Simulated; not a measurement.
# SiGe2H (doublet): PBE, r2SCAN, PBE0, B3LYP, wB97M-V, B2PLYP, PBE-QIDH, RPA-PBE over vertical spin and charge gaps, cc-pVTZ, part 2 of 3

Gaussian basis; cc-pVTZ, all electrons in the functionals, frozen cores in the correlation of double hybrids and RPA. Earlier steps stand in the parts before.

**15. B3LYP, charge 0, quartet**

The input, in.yaml:

```yaml
crystal:
  periodic: [false, false, false]
  atoms:
    - {symbol: Ge, position_ang: [0.000000, -0.254406, 1.307346]}
    - {symbol: Si, position_ang: [0.000000, 1.579840, -0.232472]}
    - {symbol: Ge, position_ang: [0.000000, -0.398617, -1.218485]}
    - {symbol: H, position_ang: [0.000000, 3.040813, 0.073648]}
basis:
  gaussian: {orbitals: cc-pVTZ}
magnetization: {spin_polarized: true, initial_magnetization: 3}
hamiltonian: {xc: {name: B3LYP}}
```

On the command line:

```bash
> dft run in.yaml --threads 2 --pin off --events-out ev --progress --plain --max-ram 24576MiB --backend cuda --devices 0, --max-vram 18GiB
```

The program printed, cut to the lines that bear on the results:

```text
Functional definition: B3LYP
  name "B3LYP"
  cite "Stephens, Devlin, Chabalowski & Frisch, J. Phys. Chem. 98, 11623 (1994) doi:10.1021/j100096a001"
  cite "Becke, Phys. Rev. A 38, 3098 (1988) doi:10.1103/PhysRevA.38.3098"
  cite "Lee, Yang & Parr, Phys. Rev. B 37, 785 (1988) doi:10.1103/PhysRevB.37.785"
  cite "Vosko, Wilk & Nusair, Can. J. Phys. 58, 1200 (1980) doi:10.1139/p80-159"
[...]
862 factors; integrals over basis functions are off by at most 1.2e-3 eV
[...]
mean field -120932.21986547 eV, -4444.1771092532 hartree, gradient 8.8e-6 eV, S^2 3.758921; 8 other end points of the search recorded, 0 dependent functions left out
reference -120932.22007447 eV, -4444.1771169339 hartree; 41, 38 occupied and 93, 96 virtual orbitals, 862 factors
Total energy: -120932.22007447 eV, -4444.1771169339 hartree
```

Wall time 5.5 s (1 × H100 (card shared with other runs) with 2 threads of AMD EPYC 7R13, shared host); peak host memory 0.79 GiB.

From the report: ⟨S²⟩ of the determinant 3.759 (pure quartet: 3.75).

From charge 0, doublet: +46.4 kcal/mol.

**16. B3LYP, charge 1, singlet**

Edit in.yaml of step 15 so:

```diff
@@ -9,3 +9,4 @@
   gaussian: {orbitals: cc-pVTZ}
-magnetization: {spin_polarized: true, initial_magnetization: 3}
+total_charge: 1
+magnetization: {spin_polarized: true, initial_magnetization: 0}
 hamiltonian: {xc: {name: B3LYP}}
```

On the command line:

```bash
> dft run in.yaml --threads 1 --pin off --events-out ev --progress --plain --max-ram 4096MiB --backend cpu
```

The program printed, cut to the lines that bear on the results:

```text
Functional definition: B3LYP
  name "B3LYP"
  cite "Stephens, Devlin, Chabalowski & Frisch, J. Phys. Chem. 98, 11623 (1994) doi:10.1021/j100096a001"
  cite "Becke, Phys. Rev. A 38, 3098 (1988) doi:10.1103/PhysRevA.38.3098"
  cite "Lee, Yang & Parr, Phys. Rev. B 37, 785 (1988) doi:10.1103/PhysRevB.37.785"
  cite "Vosko, Wilk & Nusair, Can. J. Phys. 58, 1200 (1980) doi:10.1139/p80-159"
[...]
862 factors; integrals over basis functions are off by at most 1.2e-3 eV
[...]
mean field -120926.41868317 eV, -4443.9639197358 hartree, gradient 2.7e-5 eV, S^2 0.726296; 10 other end points of the search recorded, 0 dependent functions left out
reference -120926.41890276 eV, -4443.9639278057 hartree; 39, 39 occupied and 95, 95 virtual orbitals, 862 factors
Total energy: -120926.41890276 eV, -4443.9639278057 hartree
```

It took 44 s on 1 thread of AMD EPYC 7R13, shared host; peak memory 0.58 GiB.

From the report: ⟨S²⟩ of the determinant 0.726 (pure singlet: 0.00). The determinant is far from a pure spin state, so its energy mixes those of several spin states (harmless only where they are near-degenerate, as at dissociation).

From charge 0, doublet: +180.2 kcal/mol.

**17. B3LYP, charge 1, triplet**

Edit in.yaml of step 16 so:

```diff
@@ -10,3 +10,3 @@
 total_charge: 1
-magnetization: {spin_polarized: true, initial_magnetization: 0}
+magnetization: {spin_polarized: true, initial_magnetization: 2}
 hamiltonian: {xc: {name: B3LYP}}
```

On the command line:

```bash
> dft run in.yaml --threads 2 --pin off --events-out ev --progress --plain --max-ram 24576MiB --backend cuda --devices 0, --max-vram 18GiB
```

The program printed, cut to the lines that bear on the results:

```text
Functional definition: B3LYP
  name "B3LYP"
  cite "Stephens, Devlin, Chabalowski & Frisch, J. Phys. Chem. 98, 11623 (1994) doi:10.1021/j100096a001"
  cite "Becke, Phys. Rev. A 38, 3098 (1988) doi:10.1103/PhysRevA.38.3098"
  cite "Lee, Yang & Parr, Phys. Rev. B 37, 785 (1988) doi:10.1103/PhysRevB.37.785"
  cite "Vosko, Wilk & Nusair, Can. J. Phys. 58, 1200 (1980) doi:10.1139/p80-159"
[...]
862 factors; integrals over basis functions are off by at most 1.2e-3 eV
[...]
mean field -120926.34975016 eV, -4443.9613864944 hartree, gradient 2.7e-5 eV, S^2 2.007701; 6 other end points of the search recorded, 0 dependent functions left out
reference -120926.34997134 eV, -4443.9613946226 hartree; 40, 38 occupied and 94, 96 virtual orbitals, 862 factors
Total energy: -120926.34997134 eV, -4443.9613946226 hartree
```

Run time: 5.5 s. Hardware: 1 × H100 (card shared with other runs) with 2 threads of AMD EPYC 7R13, shared host; peak host memory 0.79 GiB.

From the report: ⟨S²⟩ of the determinant 2.008 (pure triplet: 2.00).

From charge 0, doublet: +181.8 kcal/mol.

**18. wB97M-V, charge 0, doublet**

Edit in.yaml of step 17 so:

```diff
@@ -9,4 +9,4 @@
   gaussian: {orbitals: cc-pVTZ}
-total_charge: 1
-magnetization: {spin_polarized: true, initial_magnetization: 2}
-hamiltonian: {xc: {name: B3LYP}}
+magnetization: {spin_polarized: true, initial_magnetization: 1}
+hamiltonian: {xc: {name: wB97M-V}}
+output: {forces: true, orbitals: {seedname: orbitals}}
```

The command is unchanged.

The program printed:

```text
Functional definition: wB97M-V
  name "wB97M-V"
  cite "Mardirossian & Head-Gordon, J. Chem. Phys. 144, 214110 (2016) doi:10.1063/1.4952647"
  cite "Becke, J. Chem. Phys. 107, 8554 (1997) doi:10.1063/1.475007"
  cite "Vydrov & Van Voorhis, J. Chem. Phys. 133, 244103 (2010) doi:10.1063/1.3521275"
  # Of w^i u^j: cxij and so on, Table III.
  parameter omega = 0.3/bohr
  parameter cx = 0.15
  parameter cx01 = 1.007
  parameter cx10 = 0.259
  parameter css00 = 0.443
  parameter css04 = -1.437
  parameter css10 = -4.535
  parameter css20 = -3.390
  parameter css43 = 4.278
  parameter cos00 = 1.000
  parameter cos10 = 1.358
  parameter cos20 = 2.924
  parameter cos21 = -8.812
  parameter cos60 = -1.390
  parameter cos61 = 9.142
  parameter b = 6.0
  parameter c = 0.01
  gx(w, u) = 1 - cx + cx01*u + cx10*w
  gss(w, u) = css00 + css04*u^4 + css10*w + css20*w^2 + css43*w^4*u^3
  gos(w, u) = cos00 + cos10*w + (cos20 + cos21*u)*w^2 + (cos60 + cos61*u)*w^6
  exchange = spin_sum(e_x_unif_sr(omega)*gx(b97_w, b97_u_x)) + cx*exact_x_sr(omega) + exact_x_lr(omega)
  correlation = spin_sum(e_c_pw_mod_same_spin*gss(b97_w, b97_u_same))
      + integral(e_c_pw_mod_opposite_spin*gos(b97_w_opposite, b97_u_opposite)) + vv10(b, c)
862 factors; integrals over basis functions are off by at most 1.2e-3 eV
213 factors; integrals over basis functions are off by at most 2.8e-5 eV
mean field evaluation 1: about -120923.8331 eV, gradient 9.5e0 eV
mean field evaluation 2: about -120924.1178 eV, gradient 6.1e0 eV
mean field evaluation 4: about -120924.2698 eV, gradient 5.5e-1 eV
mean field evaluation 8: about -120924.3080 eV, gradient 7.1e-2 eV
mean field evaluation 16: about -120924.3093 eV, gradient 1.7e-2 eV
mean field evaluation 32: about -120924.3094 eV, gradient 6.8e-5 eV
mean field -120924.30939722 eV, -4443.8864049071 hartree, gradient 3.1e-5 eV, S^2 0.758306; 3 other end points of the search recorded, 0 dependent functions left out
the calculation of the forces begins
reference -120924.30943464 eV, -4443.8864062823 hartree; 40, 39 occupied and 94, 95 virtual orbitals, 862 factors
Total energy: -120924.30943464 eV, -4443.8864062823 hartree
Atom 0 at     0.000000    -0.254406     1.307346 Å, force     0.000000     0.087423    -0.067050 eV/Å
Atom 1 at     0.000000     1.579840    -0.232472 Å, force     0.000000    -0.028851     0.036550 eV/Å
Atom 2 at     0.000000    -0.398617    -1.218485 Å, force     0.000000     0.103259     0.053582 eV/Å
Atom 3 at     0.000000     3.040813     0.073648 Å, force    -0.000000    -0.161831    -0.023081 eV/Å
Dipole moment:    -0.000000     0.132089    -0.052726 e Å
```

It took 9 s on 1 × H100 (card shared with other runs) with 2 threads of AMD EPYC 7R13, shared host; peak host memory 0.91 GiB.

From the report: ⟨S²⟩ of the determinant 0.758 (pure doublet: 0.75).

**19. wB97M-V, charge 0, quartet**

Edit in.yaml of step 18 so:

```diff
@@ -9,4 +9,4 @@
   gaussian: {orbitals: cc-pVTZ}
-magnetization: {spin_polarized: true, initial_magnetization: 1}
+magnetization: {spin_polarized: true, initial_magnetization: 3}
 hamiltonian: {xc: {name: wB97M-V}}
-output: {forces: true, orbitals: {seedname: orbitals}}
+output: {orbitals: {seedname: orbitals}}
```

Same command.

The program printed, cut to the lines that bear on the results:

```text
Functional definition: wB97M-V
  name "wB97M-V"
  cite "Mardirossian & Head-Gordon, J. Chem. Phys. 144, 214110 (2016) doi:10.1063/1.4952647"
  cite "Becke, J. Chem. Phys. 107, 8554 (1997) doi:10.1063/1.475007"
  cite "Vydrov & Van Voorhis, J. Chem. Phys. 133, 244103 (2010) doi:10.1063/1.3521275"
  # Of w^i u^j: cxij and so on, Table III.
[...]
  gx(w, u) = 1 - cx + cx01*u + cx10*w
[...]
862 factors; integrals over basis functions are off by at most 1.2e-3 eV
213 factors; integrals over basis functions are off by at most 2.8e-5 eV
[...]
mean field -120922.32934655 eV, -4443.8136393871 hartree, gradient 1.8e-5 eV, S^2 3.763491; 5 other end points of the search recorded, 0 dependent functions left out
reference -120922.32938346 eV, -4443.8136407433 hartree; 41, 38 occupied and 93, 96 virtual orbitals, 862 factors
Total energy: -120922.32938346 eV, -4443.8136407433 hartree
```

Wall time 5.5 s (1 × H100 (card shared with other runs) with 2 threads of AMD EPYC 7R13, shared host); peak host memory 0.89 GiB.

From the report: ⟨S²⟩ of the determinant 3.763 (pure quartet: 3.75).

From charge 0, doublet: +45.7 kcal/mol.

**20. wB97M-V, charge 1, singlet**

Edit in.yaml of step 19 so:

```diff
@@ -9,3 +9,4 @@
   gaussian: {orbitals: cc-pVTZ}
-magnetization: {spin_polarized: true, initial_magnetization: 3}
+total_charge: 1
+magnetization: {spin_polarized: true, initial_magnetization: 0}
 hamiltonian: {xc: {name: wB97M-V}}
```

On the command line:

```bash
> dft run in.yaml --threads 1 --pin off --events-out ev --progress --plain --max-ram 4096MiB --backend cpu
```

The program printed, cut to the lines that bear on the results:

```text
Functional definition: wB97M-V
  name "wB97M-V"
  cite "Mardirossian & Head-Gordon, J. Chem. Phys. 144, 214110 (2016) doi:10.1063/1.4952647"
  cite "Becke, J. Chem. Phys. 107, 8554 (1997) doi:10.1063/1.475007"
  cite "Vydrov & Van Voorhis, J. Chem. Phys. 133, 244103 (2010) doi:10.1063/1.3521275"
  # Of w^i u^j: cxij and so on, Table III.
[...]
  gx(w, u) = 1 - cx + cx01*u + cx10*w
[...]
862 factors; integrals over basis functions are off by at most 1.2e-3 eV
213 factors; integrals over basis functions are off by at most 2.8e-5 eV
[...]
mean field -120916.52506177 eV, -4443.6003358557 hartree, gradient 1.1e-5 eV, S^2 0.683189; 9 other end points of the search recorded, 0 dependent functions left out
reference -120916.52510194 eV, -4443.6003373317 hartree; 39, 39 occupied and 95, 95 virtual orbitals, 862 factors
Total energy: -120916.52510194 eV, -4443.6003373317 hartree
```

Run time: 3.1 min. Hardware: 1 thread of AMD EPYC 7R13, shared host; peak memory 0.81 GiB.

From the report: ⟨S²⟩ of the determinant 0.683 (pure singlet: 0.00). The determinant is far from a pure spin state, so its energy mixes those of several spin states (harmless only where they are near-degenerate, as at dissociation).

From charge 0, doublet: +179.5 kcal/mol.

**21. wB97M-V, charge 1, triplet**

Edit in.yaml of step 20 so:

```diff
@@ -10,3 +10,3 @@
 total_charge: 1
-magnetization: {spin_polarized: true, initial_magnetization: 0}
+magnetization: {spin_polarized: true, initial_magnetization: 2}
 hamiltonian: {xc: {name: wB97M-V}}
```

On the command line:

```bash
> dft run in.yaml --threads 2 --pin off --events-out ev --progress --plain --max-ram 24576MiB --backend cuda --devices 0, --max-vram 18GiB
```

The program printed, cut to the lines that bear on the results:

```text
Functional definition: wB97M-V
  name "wB97M-V"
  cite "Mardirossian & Head-Gordon, J. Chem. Phys. 144, 214110 (2016) doi:10.1063/1.4952647"
  cite "Becke, J. Chem. Phys. 107, 8554 (1997) doi:10.1063/1.475007"
  cite "Vydrov & Van Voorhis, J. Chem. Phys. 133, 244103 (2010) doi:10.1063/1.3521275"
  # Of w^i u^j: cxij and so on, Table III.
[...]
  gx(w, u) = 1 - cx + cx01*u + cx10*w
[...]
862 factors; integrals over basis functions are off by at most 1.2e-3 eV
213 factors; integrals over basis functions are off by at most 2.8e-5 eV
[...]
mean field -120916.46237585 eV, -4443.5980321906 hartree, gradient 1.3e-5 eV, S^2 2.011587; 2 other end points of the search recorded, 0 dependent functions left out
reference -120916.46241581 eV, -4443.5980336591 hartree; 40, 38 occupied and 94, 96 virtual orbitals, 862 factors
Total energy: -120916.46241581 eV, -4443.5980336591 hartree
```

Run time: 13 s. Hardware: 1 × H100 (card shared with other runs) with 2 threads of AMD EPYC 7R13, shared host; peak host memory 0.89 GiB.

From the report: ⟨S²⟩ of the determinant 2.012 (pure triplet: 2.00).

From charge 0, doublet: +181.0 kcal/mol.

**22. B2PLYP, charge 0, doublet**

Edit in.yaml of step 21 so:

```diff
@@ -9,5 +9,4 @@
   gaussian: {orbitals: cc-pVTZ}
-total_charge: 1
-magnetization: {spin_polarized: true, initial_magnetization: 2}
-hamiltonian: {xc: {name: wB97M-V}}
-output: {orbitals: {seedname: orbitals}}
+magnetization: {spin_polarized: true, initial_magnetization: 1}
+hamiltonian: {xc: {name: B2PLYP}}
+correlation: {electrons: outside_noble_gas}
```

Launched as before.

The program printed, cut to the lines that bear on the results:

```text
Functional definition: B2PLYP
  name "B2PLYP"
  cite "Grimme, J. Chem. Phys. 124, 034108 (2006) doi:10.1063/1.2148954"
  cite "Becke, Phys. Rev. A 38, 3098 (1988) doi:10.1103/PhysRevA.38.3098"
  cite "Lee, Yang & Parr, Phys. Rev. B 37, 785 (1988) doi:10.1103/PhysRevB.37.785"
[...]
862 factors; integrals over basis functions are off by at most 1.2e-3 eV
[...]
mean field -120902.69086820 eV, -4443.0919386193 hartree, gradient 7.9e-6 eV, S^2 0.764282; 6 other end points of the search recorded, 0 dependent functions left out
33 core orbitals not correlated: weight in the atoms' cores, before any rotation towards them, 0.999 or more for the frozen orbitals, at most 0.001 for the correlated occupied ones
reference -120902.69100189 eV, -4443.0919435321 hartree; 7, 6 occupied and 94, 95 virtual orbitals, 862 factors
second order -10.49288660 eV of doubles, -0.00000000 eV of singles
Total energy: -120905.52408127 eV, -4443.1960572791 hartree
```

Run time: 8.5 s. Hardware: 1 × H100 (card shared with other runs) with 2 threads of AMD EPYC 7R13, shared host; peak host memory 0.82 GiB.

From the report: ⟨S²⟩ of the determinant 0.764 (pure doublet: 0.75).

**23. B2PLYP, charge 0, quartet**

Edit in.yaml of step 22 so:

```diff
@@ -9,3 +9,3 @@
   gaussian: {orbitals: cc-pVTZ}
-magnetization: {spin_polarized: true, initial_magnetization: 1}
+magnetization: {spin_polarized: true, initial_magnetization: 3}
 hamiltonian: {xc: {name: B2PLYP}}
```

Launched as before.

The program printed, cut to the lines that bear on the results:

```text
Functional definition: B2PLYP
  name "B2PLYP"
  cite "Grimme, J. Chem. Phys. 124, 034108 (2006) doi:10.1063/1.2148954"
  cite "Becke, Phys. Rev. A 38, 3098 (1988) doi:10.1103/PhysRevA.38.3098"
  cite "Lee, Yang & Parr, Phys. Rev. B 37, 785 (1988) doi:10.1103/PhysRevB.37.785"
[...]
862 factors; integrals over basis functions are off by at most 1.2e-3 eV
[...]
mean field -120900.86396266 eV, -4443.0248010787 hartree, gradient 2.7e-6 eV, S^2 3.790450; 6 other end points of the search recorded, 0 dependent functions left out
33 core orbitals not correlated: weight in the atoms' cores, before any rotation towards them, 0.999 or more for the frozen orbitals, at most 0.001 for the correlated occupied ones
reference -120900.86409555 eV, -4443.0248059623 hartree; 8, 5 occupied and 93, 96 virtual orbitals, 862 factors
second order -9.80238128 eV of doubles, -0.00000000 eV of singles
Total energy: -120903.51073849 eV, -4443.1220682965 hartree
```

It took 3.7 s on 1 × H100 (card shared with other runs) with 2 threads of AMD EPYC 7R13, shared host; peak host memory 0.82 GiB.

From the report: ⟨S²⟩ of the determinant 3.790 (pure quartet: 3.75).

From charge 0, doublet: +46.4 kcal/mol.

**24. B2PLYP, charge 1, singlet**

Edit in.yaml of step 23 so:

```diff
@@ -9,3 +9,4 @@
   gaussian: {orbitals: cc-pVTZ}
-magnetization: {spin_polarized: true, initial_magnetization: 3}
+total_charge: 1
+magnetization: {spin_polarized: true, initial_magnetization: 0}
 hamiltonian: {xc: {name: B2PLYP}}
```

On the command line:

```bash
> dft run in.yaml --threads 1 --pin off --events-out ev --progress --plain --max-ram 4096MiB --backend cpu
```

The program printed, cut to the lines that bear on the results:

```text
Functional definition: B2PLYP
  name "B2PLYP"
  cite "Grimme, J. Chem. Phys. 124, 034108 (2006) doi:10.1063/1.2148954"
  cite "Becke, Phys. Rev. A 38, 3098 (1988) doi:10.1103/PhysRevA.38.3098"
  cite "Lee, Yang & Parr, Phys. Rev. B 37, 785 (1988) doi:10.1103/PhysRevB.37.785"
[...]
862 factors; integrals over basis functions are off by at most 1.2e-3 eV
[...]
mean field -120895.20209685 eV, -4442.8167313482 hartree, gradient 3.0e-6 eV, S^2 0.856267; 11 other end points of the search recorded, 0 dependent functions left out
33 core orbitals not correlated: weight in the atoms' cores, before any rotation towards them, 0.999 or more for the frozen orbitals, at most 0.001 for the correlated occupied ones
reference -120895.20223551 eV, -4442.8167364438 hartree; 6, 6 occupied and 95, 95 virtual orbitals, 862 factors
second order -9.34967791 eV of doubles, -0.00000000 eV of singles
Total energy: -120897.72664855 eV, -4442.9095069118 hartree
```

Wall time 78 s (1 thread of AMD EPYC 7R13, shared host); peak memory 0.59 GiB.

From the report: ⟨S²⟩ of the determinant 0.856 (pure singlet: 0.00). The determinant is far from a pure spin state, so its energy mixes those of several spin states (harmless only where they are near-degenerate, as at dissociation).

From charge 0, doublet: +179.8 kcal/mol.

**25. B2PLYP, charge 1, triplet**

Edit in.yaml of step 24 so:

```diff
@@ -10,3 +10,3 @@
 total_charge: 1
-magnetization: {spin_polarized: true, initial_magnetization: 0}
+magnetization: {spin_polarized: true, initial_magnetization: 2}
 hamiltonian: {xc: {name: B2PLYP}}
```

On the command line:

```bash
> dft run in.yaml --threads 2 --pin off --events-out ev --progress --plain --max-ram 24576MiB --backend cuda --devices 0, --max-vram 18GiB
```

The program printed, cut to the lines that bear on the results:

```text
Functional definition: B2PLYP
  name "B2PLYP"
  cite "Grimme, J. Chem. Phys. 124, 034108 (2006) doi:10.1063/1.2148954"
  cite "Becke, Phys. Rev. A 38, 3098 (1988) doi:10.1103/PhysRevA.38.3098"
  cite "Lee, Yang & Parr, Phys. Rev. B 37, 785 (1988) doi:10.1103/PhysRevB.37.785"
[...]
862 factors; integrals over basis functions are off by at most 1.2e-3 eV
[...]
mean field -120895.18187617 eV, -4442.8159882518 hartree, gradient 8.3e-6 eV, S^2 2.019581; 6 other end points of the search recorded, 0 dependent functions left out
33 core orbitals not correlated: weight in the atoms' cores, before any rotation towards them, 1.000 or more for the frozen orbitals, at most 0.001 for the correlated occupied ones
reference -120895.18201563 eV, -4442.8159933770 hartree; 7, 5 occupied and 94, 96 virtual orbitals, 862 factors
second order -9.35414060 eV of doubles, -0.00000000 eV of singles
Total energy: -120897.70763360 eV, -4442.9088081252 hartree
```

It took 12 s on 1 × H100 (card shared with other runs) with 2 threads of AMD EPYC 7R13, shared host; peak host memory 0.83 GiB.

From the report: ⟨S²⟩ of the determinant 2.020 (pure triplet: 2.00).

From charge 0, doublet: +180.3 kcal/mol.

**26. PBE-QIDH, charge 0, doublet**

Edit in.yaml of step 25 so:

```diff
@@ -9,5 +9,4 @@
   gaussian: {orbitals: cc-pVTZ}
-total_charge: 1
-magnetization: {spin_polarized: true, initial_magnetization: 2}
-hamiltonian: {xc: {name: B2PLYP}}
+magnetization: {spin_polarized: true, initial_magnetization: 1}
+hamiltonian: {xc: {name: PBE-QIDH}}
 correlation: {electrons: outside_noble_gas}
```

Launched as before.

The program printed, cut to the lines that bear on the results:

```text
Functional definition: PBE-QIDH
  name "PBE-QIDH"
  cite "Brémond, Sancho-García, Pérez-Jiménez & Adamo, J. Chem. Phys. 141, 031101 (2014) doi:10.1063/1.4890314"
  cite "Perdew, Burke & Ernzerhof, Phys. Rev. Lett. 77, 3865 (1996) doi:10.1103/PhysRevLett.77.3865"
[...]
862 factors; integrals over basis functions are off by at most 1.2e-3 eV
[...]
mean field -120887.23550309 eV, -4442.5239644274 hartree, gradient 1.0e-5 eV, S^2 0.773468; 6 other end points of the search recorded, 0 dependent functions left out
33 core orbitals not correlated: weight in the atoms' cores, before any rotation towards them, 1.000 or more for the frozen orbitals, at most 0.000 for the correlated occupied ones
reference -120887.23551287 eV, -4442.5239647867 hartree; 7, 6 occupied and 94, 95 virtual orbitals, 862 factors
second order -9.43585822 eV of doubles, -0.00000000 eV of singles
Total energy: -120890.38079894 eV, -4442.6395519179 hartree
```

Run time: 3.7 s. Hardware: 1 × H100 (card shared with other runs) with 2 threads of AMD EPYC 7R13, shared host; peak host memory 0.82 GiB.

From the report: ⟨S²⟩ of the determinant 0.773 (pure doublet: 0.75).

[end of part 2 of 3]
